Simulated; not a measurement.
Runs of the program on ScSi2. It takes space group P6/mmm (No. 191, hexagonal). The conventional cell has a = 3.660 Å, b = 3.660 Å, c = 3.870 Å, α = 90.00°, β = 90.00°, γ = 120.00°. Sc (site symmetry 6/mmm) is surrounded by 12 Si at 2.87 Å. Si (site symmetry -6m2) has 3 Si at 2.11 Å as nearest neighbours.

```csv
task,level,potentials or basis,spin,U,cell,k mesh,cutoff (eV),smearing,driver,hubbard projectors,double counting,gap on the mesh (eV),pressure (GPa),moment (μB),relaxed volume (Å³/atom)
single point,PBE,PseudoDojo stringent (PBE files),off,-,as given,8 × 8 × 7,1061,fermi-dirac 0.05 eV,-,-,-,none,24.9,-,-
relaxation of cell and atoms,BPBE,PseudoDojo stringent,"collinear, ferromagnetic start",-,relaxed,8 × 8 × 7,1061,methfessel-paxton 0.1 eV,chain,-,-,-,0.0,0.00,17.04
phonons,r2SCAN+U,JTH PAW,off,Sc d U = 6.2 eV,as given,7 × 7 × 6,1350,fermi-dirac 0.05 eV,-,ortho-atomic,amf,none,-,-,-
single point,PBE,JTH PAW,off,-,as given,8 × 8 × 7,1350,fermi-dirac 0.05 eV,-,-,-,none,25.1,-,-
single point,PBE,built-in PAW earlier set,off,-,as given,8 × 8 × 7,920,fermi-dirac 0.05 eV,-,-,-,none,25.1,-,-
single point,PBE,built-in PAW earlier set,off,-,as given,8 × 8 × 7,610,fermi-dirac 0.05 eV,-,-,-,none,25.1,-,-
atomic charges,BLYP,JTH PAW,off,-,as given,8 × 8 × 7,1350,methfessel-paxton 0.15 eV,-,-,-,none,29.2,-,-
relaxation of cell and atoms,exchange-only PBE,JTH PAW,"collinear, ferromagnetic start",-,relaxed,8 × 8 × 7,1350,methfessel-paxton 0.01 eV,-,-,-,-,0.0,0.00,(a)
```

Question: Fill in the values left out.

Answer: (a) 19.97.

Caveats: the potentials were made for another functional, which shifts forces and pressure (some runs); the volume moved by +14 % from the deposited cell, more than functionals usually miss (some runs); some modes are imaginary (some runs); U without spin polarisation on a metal has little footing (some runs); the U is typed as a test and isn't derived for this compound (some runs); the pressure on the cell as given is tens of GPa (some runs); the volume moved by over 15 % (some runs).

A k mesh can miss the band edges.

A gap of «none» marks a metal or a gap under the smearing width.

Not every run made on this cell is shown here.

Cost: 8 timed runs behind this took 1.3 s to 4.4 min of wall time each (median 23 s), on 2 threads of various AMD EPYC and Arm Neoverse processors. Among them: PBE single point (4 runs, 3 atoms), 1.3 to 3.6 s each; BPBE cell relaxation (3 atoms), 58 s; r2SCAN+U phonon run, 4.4 min. Launch command of the longest: `dft run input.yaml --threads 2 --pin off --max-ram 5120MiB --backend cpu --events-out ev --progress --plain --runs-dir out`. This isn't a like-for-like benchmark. The hosts were shared, and the program was a development build.
